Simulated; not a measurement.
# AlN: field gradients as cell or settings change, part 2 of 4

More tests of how the quadrupolar parameters of AlN respond to changes of cell, atoms or settings. The cell is a COD entry. Its positions were relaxed in an earlier run. Planned: z stretched by -2 %, ions relaxed; z stretched by -1 %, ions relaxed; z stretched by +1 %, ions relaxed; z stretched by +2 %, ions relaxed.

DFT, PBE, plane-wave PAW, default files, scalar-relativistic, frozen cores. Earlier steps stand in the parts before.

**3. Z stretched by -1 %, ions relaxed**

input.yaml

```yaml
crystal:
  lattice:
    - [3.11, 0.0, 0.0]
    - [-1.555, 2.6933390058, 0.0]
    - [0.0, 0.0, 4.9302]
  atoms:
    - { symbol: Al, position: [0.6666666667, 0.3333333333, 0.0] }
    - { symbol: Al, position: [0.3333333333, 0.6666666667, 0.5] }
    - { symbol: "N", position: [0.6666666667, 0.3333333333, 0.382] }
    - { symbol: "N", position: [0.3333333333, 0.6666666667, 0.882] }
kpoints:
  mp_grid: { grid: [11, 11, 6] }
scf:
  occupations: { method: fermi_dirac, width: 0.02 }
hamiltonian:
  xc: pbe
  pseudopotentials: { kind: paw, frozen_core: stored }
output:
  forces: true
  stress: true
  populations: true
  efg: { quadrupole_moments_barn: { Al: 0.1466, "N": 0.02044 } }
  write_density: true
  write_potential: true
  elf: true
  volumetric_format: npy
relax:
  f_tol: 0.02
  max_steps: 60
```

Launch:

```
dft run input.yaml --threads 1 --pin off --max-ram 3072MiB --backend cpu --events-out ev --progress --plain --runs-dir out
```

What it wrote:

```text
Warning: output.stress: scf.convergence.dr2_threshold = 1e-7 eV (the SCF's general default) is looser than the 4e-10 eV advised for a printed stress (1e-10 eV for each atom of the cell: 4). What an SCF threshold leaves in a stress goes as its square root, and in the free energy as the threshold itself, and one threshold admits the most on a small cell: of the crystals measured, under no hybrid functional and no lock of the moments, on runs that ended without the residual-converged pass, on stresses that held no estimate of that error, the worst erred by over 100 MPa in a component at 1e-7 eV an atom and by under 5 at 1e-10. Every solve of this run answers to scf.convergence.dr2_threshold, and the tensor of one is reported: a single SCF on the reported geometry and on this run's grids (its basis.xc_grid and basis.ecutrho_ratio typed), with scf.convergence.dr2_threshold at 4e-10 eV or tighter, prints it and tightens no other solve. Else set scf.convergence.dr2_threshold to 4e-10 eV or tighter. The threshold is an SCF's pass mark: one that does not reach it within its budget of iterations ends unconverged, or closes short of it on a stop that the run arms, and scf.convergence.dr2_threshold's page says what that costs each kind of run
Warning: RAYON_NUM_THREADS=1 ignored (pool sized by the plan → 1); use --threads N
Engine: dft, x86_64-unknown-linux-gnu
Pseudopotentials: kind: paw
Pseudopotential: Al, paw, valence charge 3, recommended cutoff 420 eV (normal), Al.paw
Pseudopotential: N, paw, valence charge 5, recommended cutoff 420 eV (normal), N.paw
Functional definition: PBE
  parameter kappa = 0.804
  parameter beta = 0.06672455060314922
  exchange = pbe_x(kappa = kappa, mu = beta*pi^2/3)
  correlation = pbe_c(beta = beta)
Crystal: 4 atoms, lattice volume = 41.297 Å³
Basis set: ecut = 420 eV, 809 PW (Γ), exchange–correlation on 48×48×72 points (8 copies of the dense FFT grid, shifted against one another)
Bands: 12, of which v1, the nominal top of the filled ones, is band 8 counted from 1 (7 counted from 0)
Symmetry: 12 space group operations
Space group: P63mc (ITA 186), of the structure as read, at distance tolerance 3.5e-5 Å
k-points: 64 of 726 (time reversal used)
Non-local potential: Al, projectors of the file, l = 0: 2, l = 1: 2, l = 2: 1
Non-local potential: N, projectors of the file, l = 0: 2, l = 1: 2, l = 2: 1
PAW form: soft (Blöchl's): semilocal exchange-correlation on the pseudo side does not see the compensation charge
PAW one-centre angular grid: Al, 110 points (default); XC on 64 Gauss nodes
PAW one-centre angular grid: N, 110 points (default); XC on 64 Gauss nodes
Initial density: superposition of atomic densities (neutral atoms: chi_scale 0, normalization atom), corrected by the library's trained network
Initial wavefunctions: pseudopotential atomic-orbital guess
Functional: x = pbe(κ = 0.804, μ = 0.2195149727645171), c = pbe(β = 0.06672455060314922)
SCF iter   1: F=—  HF=-1848.480053 eV  |F-HF|=—  |Δ(HF+E_count)|=         —  Δρ=8.65e-4  dr2=1.50e-4  ethr=1.77e-3  ⟨swp⟩=6.2  Hψ=5217  notcnv=0
preconditioner: auto → none  [insulator: Δε(μ)=4.263 eV  Ē_g=13.220 eV  σ=0.020 eV  W_gap=1.00  n_scr=2 (ndim 8)  ℏωp=23.1 eV  f_vac=0.000  D(μ)=0.00/eV (n_scr^D=0)  ε∞_Penn≈4.1]
SCF iter   2: F=—  HF=-1848.480173 eV  |F-HF|=—  |Δ(HF+E_count)|=   1.20e-4  Δρ=4.10e-4  dr2=2.04e-5  ethr=9.38e-7  ⟨swp⟩=2.2  Hψ=1842  notcnv=0
iter 3 did not close the SCF: its close was put off for the readings that it lacked (scf_convergence_deferred on its scf_iter line)
SCF iter   3: F=-1848.480253 eV  HF=-1848.480251 eV  |F-HF|=2.59e-6  |Δ(HF+E_count)|=   7.81e-5  Δρ=7.92e-5  dr2=1.01e-6  ethr=1.27e-7  ⟨swp⟩=2.5  Hψ=1294  notcnv=0
iter 4 did not close the SCF: its close was put off for the readings that it lacked (scf_convergence_deferred on its scf_iter line)
SCF iter   4: F=-1848.480254 eV  HF=-1848.480254 eV  |F-HF|=1.04e-8  |Δ(HF+E_count)|=   2.88e-6  Δρ=8.37e-6  dr2=1.20e-8  ethr=6.29e-9  ⟨swp⟩=2.0  Hψ=1262  notcnv=0
iter 5 did not close the SCF: its close was put off for the readings that it lacked (scf_convergence_deferred on its scf_iter line)
SCF iter   5: F=-1848.480254 eV  HF=-1848.480254 eV  |F-HF|=1.79e-10  |Δ(HF+E_count)|=   1.21e-8  Δρ=1.39e-6  dr2=4.21e-10  ethr=7.50e-11  ⟨swp⟩=2.5  Hψ=1258  notcnv=0
SCF iter   6: F=-1848.480254 eV  HF=-1848.480254 eV  |F-HF|=6.59e-12  |Δ(HF+E_count)|=  2.46e-11  Δρ=1.94e-7  dr2=6.38e-12  ethr=2.63e-12  ⟨swp⟩=3.9  Hψ=3613  notcnv=0
SCF 1 converged in 6 iterations: F = -1848.480254 eV  dr2 = 6.38e-12
relax step   1: F+E_penalty+E_count = -1848.48025374 eV  Δ(F+E_penalty+E_count) = +0.000e0 eV  max|allowed force component| = 1.279e-1 eV/Å  Δτ_max = 0.0000 Å  (6 SCF iters, dr2 threshold 1.00e-5 eV, accepted)
Initial density: handed on by an earlier stage of this run
Initial wavefunctions: those handed on with the density
iter 1 solved again at ethr=1.71e-7 eV; its pass at ethr=3.10e-3 eV (dr2=2.74e-5 eV) is discarded
SCF iter   1: F=—  HF=-1848.481006 eV  |F-HF|=—  |Δ(HF+E_count)|=         —  Δρ=2.66e-4  dr2=2.87e-5  ethr=1.71e-7  ⟨swp⟩=1.0  Hψ=3150  notcnv=0
preconditioner: auto → none  [insulator: Δε(μ)=4.258 eV  Ē_g=13.222 eV  σ=0.020 eV  W_gap=1.00  n_scr=2 (ndim 8)  ℏωp=23.1 eV  f_vac=0.000  D(μ)=0.00/eV (n_scr^D=0)  ε∞_Penn≈4.1]
SCF iter   2: F=—  HF=-1848.480814 eV  |F-HF|=—  |Δ(HF+E_count)|=   1.92e-4  Δρ=8.80e-5  dr2=2.49e-6  ethr=1.71e-7  ⟨swp⟩=2.5  Hψ=1254  notcnv=0
iter 3 did not close the SCF: its close was put off for the readings that it lacked (scf_convergence_deferred on its scf_iter line)
SCF iter   3: F=-1848.480814 eV  HF=-1848.480814 eV  |F-HF|=8.36e-9  |Δ(HF+E_count)|=   6.26e-7  Δρ=1.90e-5  dr2=5.79e-8  ethr=1.55e-8  ⟨swp⟩=2.8  Hψ=1241  notcnv=0
iter 4 did not close the SCF: its close was put off for the readings that it lacked (scf_convergence_deferred on its scf_iter line)
SCF iter   4: F=-1848.480814 eV  HF=-1848.480814 eV  |F-HF|=1.29e-10  |Δ(HF+E_count)|=   1.05e-8  Δρ=1.59e-6  dr2=6.28e-10  ethr=3.62e-10  ⟨swp⟩=1.8  Hψ=1152  notcnv=0
iter 5 did not close the SCF: its close was put off for the readings that it lacked (scf_convergence_deferred on its scf_iter line)
SCF iter   5: F=-1848.480814 eV  HF=-1848.480814 eV  |F-HF|=4.32e-12  |Δ(HF+E_count)|=  5.05e-11  Δρ=3.90e-7  dr2=3.40e-11  ethr=3.93e-12  ⟨swp⟩=2.1  Hψ=1168  notcnv=0
SCF iter   6: F=-1848.480814 eV  HF=-1848.480814 eV  |F-HF|=4.55e-13  |Δ(HF+E_count)|=  7.73e-12  Δρ=7.25e-8  dr2=8.08e-13  ethr=1.00e-12  ⟨swp⟩=4.0  Hψ=3196  notcnv=0
SCF 2 converged in 6 iterations: F = -1848.480814 eV  dr2 = 8.08e-13
relax step   2: F+E_penalty+E_count = -1848.48081368 eV  Δ(F+E_penalty+E_count) = -5.599e-4 eV  max|allowed force component| = 9.360e-2 eV/Å  Δτ_max = 0.0013 Å  (6 SCF iters, dr2 threshold 1.02e-6 eV, accepted)
SCF iter   1: F=—  HF=-1848.481746 eV  |F-HF|=—  |Δ(HF+E_count)|=         —  Δρ=7.26e-4  dr2=2.14e-4  ethr=1.34e-5  ⟨swp⟩=2.6  Hψ=2601  notcnv=0
preconditioner: auto → none  [insulator: Δε(μ)=4.235 eV  Ē_g=13.223 eV  σ=0.020 eV  W_gap=1.00  n_scr=2 (ndim 8)  ℏωp=23.1 eV  f_vac=0.000  D(μ)=0.00/eV (n_scr^D=0)  ε∞_Penn≈4.1]
SCF iter   2: F=—  HF=-1848.481478 eV  |F-HF|=—  |Δ(HF+E_count)|=   2.69e-4  Δρ=2.36e-4  dr2=1.80e-5  ethr=1.34e-6  ⟨swp⟩=2.0  Hψ=1664  notcnv=0
iter 3 did not close the SCF: its close was put off for the readings that it lacked (scf_convergence_deferred on its scf_iter line)
SCF iter   3: F=-1848.481473 eV  HF=-1848.481473 eV  |F-HF|=6.43e-8  |Δ(HF+E_count)|=   4.53e-6  Δρ=5.25e-5  dr2=4.47e-7  ethr=1.13e-7  ⟨swp⟩=2.8  Hψ=1251  notcnv=0
iter 4 did not close the SCF: its close was put off for the readings that it lacked (scf_convergence_deferred on its scf_iter line)
SCF iter   4: F=-1848.481473 eV  HF=-1848.481473 eV  |F-HF|=8.41e-12  |Δ(HF+E_count)|=   7.91e-8  Δρ=3.22e-6  dr2=2.39e-9  ethr=2.80e-9  ⟨swp⟩=1.8  Hψ=1147  notcnv=0
iter 5 did not close the SCF: its close was put off for the readings that it lacked (scf_convergence_deferred on its scf_iter line)
SCF iter   5: F=-1848.481473 eV  HF=-1848.481473 eV  |F-HF|=1.20e-10  |Δ(HF+E_count)|=  7.10e-10  Δρ=9.27e-7  dr2=2.41e-10  ethr=1.49e-11  ⟨swp⟩=2.1  Hψ=1208  notcnv=0
SCF iter   6: F=-1848.481473 eV  HF=-1848.481473 eV  |F-HF|=2.27e-12  |Δ(HF+E_count)|=  1.27e-11  Δρ=1.36e-7  dr2=3.07e-12  ethr=1.51e-12  ⟨swp⟩=4.0  Hψ=3435  notcnv=0
SCF 3 converged in 6 iterations: F = -1848.481473 eV  dr2 = 3.07e-12
relax step   3: F+E_penalty+E_count = -1848.48147326 eV  Δ(F+E_penalty+E_count) = -6.596e-4 eV  max|allowed force component| = 2.258e-3 eV/Å  Δτ_max = 0.0035 Å  (6 SCF iters, dr2 threshold 5.48e-7 eV, accepted)
iter 1 solved again at ethr=3.05e-11 eV; its pass at ethr=3.10e-3 eV (dr2=4.87e-9 eV) is discarded
SCF iter   1: F=—  HF=-1848.481659 eV  |F-HF|=—  |Δ(HF+E_count)|=         —  Δρ=6.53e-6  dr2=5.94e-9  ethr=3.05e-11  ⟨swp⟩=2.3  Hψ=3533  notcnv=0
preconditioner: auto → none  [insulator: Δε(μ)=4.238 eV  Ē_g=13.224 eV  σ=0.020 eV  W_gap=1.00  n_scr=2 (ndim 8)  ℏωp=23.1 eV  f_vac=0.000  D(μ)=0.00/eV (n_scr^D=0)  ε∞_Penn≈4.1]
SCF iter   2: F=—  HF=-1848.481473 eV  |F-HF|=—  |Δ(HF+E_count)|=   1.86e-4  Δρ=3.45e-6  dr2=1.98e-9  ethr=3.05e-11  ⟨swp⟩=4.3  Hψ=4193  notcnv=0
iter 3 did not close the SCF: its close was put off for the readings that it lacked (scf_convergence_deferred on its scf_iter line)
SCF iter   3: F=-1848.481473 eV  HF=-1848.481473 eV  |F-HF|=2.82e-10  |Δ(HF+E_count)|=  2.66e-10  Δρ=2.24e-6  dr2=7.57e-10  ethr=1.23e-11  ⟨swp⟩=1.0  Hψ=768  notcnv=0
iter 4 did not close the SCF: its close was put off for the readings that it lacked (scf_convergence_deferred on its scf_iter line)
SCF iter   4: F=-1848.481473 eV  HF=-1848.481473 eV  |F-HF|=1.50e-10  |Δ(HF+E_count)|=  1.88e-10  Δρ=1.44e-6  dr2=2.89e-10  ethr=4.73e-12  ⟨swp⟩=1.0  Hψ=768  notcnv=0
iter 5 did not close the SCF: its close was put off for the readings that it lacked (scf_convergence_deferred on its scf_iter line)
SCF iter   5: F=-1848.481473 eV  HF=-1848.481473 eV  |F-HF|=7.62e-11  |Δ(HF+E_count)|=  8.75e-11  Δρ=1.02e-6  dr2=1.45e-10  ethr=1.81e-12  ⟨swp⟩=1.0  Hψ=768  notcnv=0
SCF iter   6: F=-1848.481473 eV  HF=-1848.481473 eV  |F-HF|=2.27e-11  |Δ(HF+E_count)|=  6.39e-11  Δρ=5.54e-7  dr2=4.25e-11  ethr=1.00e-12  ⟨swp⟩=4.0  Hψ=3076  notcnv=0
SCF 4 converged in 6 iterations: F = -1848.481473 eV  dr2 = 4.25e-11
relax step   4: F+E_penalty+E_count = -1848.48147326 eV  Δ(F+E_penalty+E_count) = +2.728e-12 eV  max|allowed force component| = 2.261e-3 eV/Å  Δτ_max = 0.0000 Å  (6 SCF iters, accepted)
NSCF: frozen V_eff on 64 k-points
the band table was solved once a step of the walk had ended and its energy, with any forces and stress, was formed, with the checks that follow a solve (4702 applications of the Hamiltonian). They found nothing against the state; the energy, forces and stress were not computed again (output.eigenvalues in the input reference)
SCF converged after 6 iterations
Free energy (F): -1848.481473 eV
Harris-Foulkes:  -1848.481473 eV  (|F-HF|=2.27e-11)
Internal energy: -1848.481473 eV  (E = F + TS)
E sigma→0 (E₀):  -1848.481473 eV
Fermi energy:    9.465781 eV
--- Per-component energies (eV) ---
  E_band       = 32.090352
  E_kinetic    = 320.026405
  E_local      = -446.083482  (includes V_loc(G=0)·N_el)
  E_nonlocal   = 111.042206
  E_hartree    = 155.098581
  E_xc         = -204.039979
  E_vxc        = -216.403135  (∫ρ·V_xc dr)
  E_paw        = -1190.477790  (= ΣΔE_a)
  E_vpaw       = -46.688990  (= ΣTr[D̂ρ^β])
  E_aug_tail   = 0.000195  (compensation charges beyond the density's cutoff)
  E_ewald      = -594.047610
  E_smearing   = -0.000000  (= −TS)
  E_closure    = -0.000000  (closes the sum)
  Σ components = -1848.481473   (vs F -1848.481473, Δ=0.00e0)
--- Forces (eV/Å), atoms counted from 1 ---
  atom   1  Al    -0.00000000    -0.00000000    -0.00227038
  atom   2  Al     0.00000000     0.00000000    -0.00227038
  atom   3  N     -0.00000000     0.00000000     0.00225212
  atom   4  N      0.00000000    -0.00000000     0.00225212
  max |Σ_I F_I| component: 3.65e-5 eV/Å
--- Stress (GPa, compression-positive) ---
        5.329572      -0.000000      -0.000000
        0.000000       5.329572       0.000000
       -0.000000       0.000000       7.754021
  P = ⅓ Tr σ = 6.1377 GPa (61.377 kbar)
--- PAW observables at the nuclei: V_zz in 10²¹ V/m², potentials from the cell's mean, atoms counted from 1 ---
  atom   1  Al V_zz =    +0.476645   η = 0.0000   by run symmetry: allowed   C_q = +1.6896 MHz
            electrostatic potential = -1231.529970 V   contact ρ = none
  atom   2  Al V_zz =    +0.476645   η = 0.0000   by run symmetry: allowed   C_q = +1.6896 MHz
            electrostatic potential = -1231.529970 V   contact ρ = none
  atom   3  N  V_zz =    -0.161502   η = 0.0000   by run symmetry: allowed   C_q = -0.0798 MHz
            electrostatic potential = -516.874858 V   contact ρ = none
  atom   4  N  V_zz =    -0.161502   η = 0.0000   by run symmetry: allowed   C_q = -0.0798 MHz
            electrostatic potential = -516.874858 V   contact ρ = none
--- Band table (eV; the first three rows and the last of 64) ---
  k-point 0: bands = ["-7.9702", "-5.7512", "1.2788", "6.3527", "6.3527", "7.0318", "7.0318", "7.3429", "11.5805", "13.9503", "18.0525", "18.4182"]
  k-point 1: bands = ["-7.8607", "-5.9669", "1.6581", "6.3959", "6.3959", "6.7381", "6.9836", "6.9836", "12.0717", "14.0248", "17.8701", "18.3827"]
  k-point 2: bands = ["-7.5433", "-6.4785", "2.6494", "5.4395", "6.5148", "6.5148", "6.8542", "6.8542", "13.0181", "14.1074", "17.5777", "18.4307"]
  k-point 63: bands = ["-5.4193", "-5.4193", "2.2814", "2.2814", "3.5841", "3.5841", "6.5085", "6.5085", "14.4239", "14.4239", "15.6093", "15.6093"]
--- Relaxed structure (4 steps of the walk, 4 accepted, 0 SCFs on fresh bases) ---
  F+E_penalty+E_count = -1848.48147326 eV   max|allowed force component| = 2.261e-3 eV/Å
  atoms:
    - { symbol: Al, position: [0.6666666666666665, 0.3333333333333333, -0.0009587837438206938] }
    - { symbol: Al, position: [0.3333333333333333, 0.6666666666666666, 0.4990412162561793] }
    - { symbol: N, position: [0.6666666666666665, 0.3333333333333333, 0.38295878374382064] }
    - { symbol: N, position: [0.3333333333333333, 0.6666666666666666, 0.8829587837438205] }
--- Löwdin populations: 4 sites ---
  site symbol       q [e]
     0     Al      1.8955
     1     Al      1.8955
     2      N      6.0400
     3      N      6.0400
  spilling = 0.008066 (of n_electrons = 16.000000)
```

Wall time 27 s (1 thread of Intel Xeon at 2.50GHz (Skylake/Cascade Lake), shared host); peak memory 0.38 GiB.

Relaxation path:

```tsv
step	energy change (eV)	largest force component (eV/Å)
1	0.0000	0.128
2	-0.0006	0.094
3	-0.0012	0.002
4	-0.0012	0.002
```


State: gap on the mesh 4.24 eV, largest force 0.002 eV/Å, pressure 6.1 GPa.

Against step 2 (V_zz in 10²¹ V/m²):

```tsv
site	atoms	V_zz, step 2	V_zz, step 3	η, step 2	η, step 3
Al	1, 2	0.50	0.48	0.00	0.00
N	3, 4	-0.31	-0.16	0.00	0.00
```

The sizes of the gradients above 0.15 moved by 48 % at N (-0.31 to -0.16). With rigid cores the core electrons don't respond to the crystal's field.

Density in a lattice plane of the grid's cell (edges 3.11 and 4.93 Å, at 0.333 of the third edge), which holds Al and N.

Ten even steps from '0' (0.06 e/Å³) to '9' (3.63 e/Å³):
```
0111110000000000
1111110000000000
0111100000000000
0000000000000000
0000000000000000
0000000000000000
0000000000000000
0000000000000000
0000000011111100
0000000123443211
0000001246887521
1000001359999731
0000001258999631
0000000135776421
0000000113343210
0000000011111100
0000000000000000
0000000000000000
0000000000000000
0000000000000000
```
Columns run along the first of these edges and rows up along the second, over one cell in 16 and 20 even steps from the bottom left corner. Atoms in the plane (fractional): Al at (0.67, 1.00), N at (0.67, 0.38).

ELF in the same plane.

Values, 12 rows by 8 columns:
```
0.73 0.73 0.74 0.69 0.22 0.01 0.01 0.42
0.63 0.68 0.67 0.58 0.31 0.07 0.10 0.42
0.40 0.54 0.51 0.33 0.16 0.08 0.09 0.19
0.17 0.27 0.25 0.15 0.12 0.14 0.13 0.12
0.26 0.11 0.14 0.33 0.51 0.58 0.57 0.46
0.64 0.15 0.27 0.74 0.82 0.76 0.79 0.81
0.73 0.21 0.37 0.81 0.80 0.26 0.47 0.84
0.63 0.18 0.29 0.74 0.79 0.40 0.55 0.81
0.40 0.10 0.15 0.55 0.81 0.86 0.85 0.75
0.16 0.08 0.10 0.24 0.61 0.80 0.78 0.47
0.24 0.32 0.31 0.20 0.06 0.03 0.03 0.09
0.66 0.67 0.67 0.56 0.05 0.04 0.03 0.16
```
Columns run along the first of these edges and rows up along the second, over one cell in 8 and 12 even steps from the bottom left corner. Atoms in the plane (fractional): Al at (0.67, 1.00), N at (0.67, 0.38).

Both are smooth fields of the valence electrons: close to the nuclei they are not physical.

Maxima of ELF outside the ion cores: 0.89 on the N–Al line, 0.8 Å from N.

(Continued in part 3 of 4.)
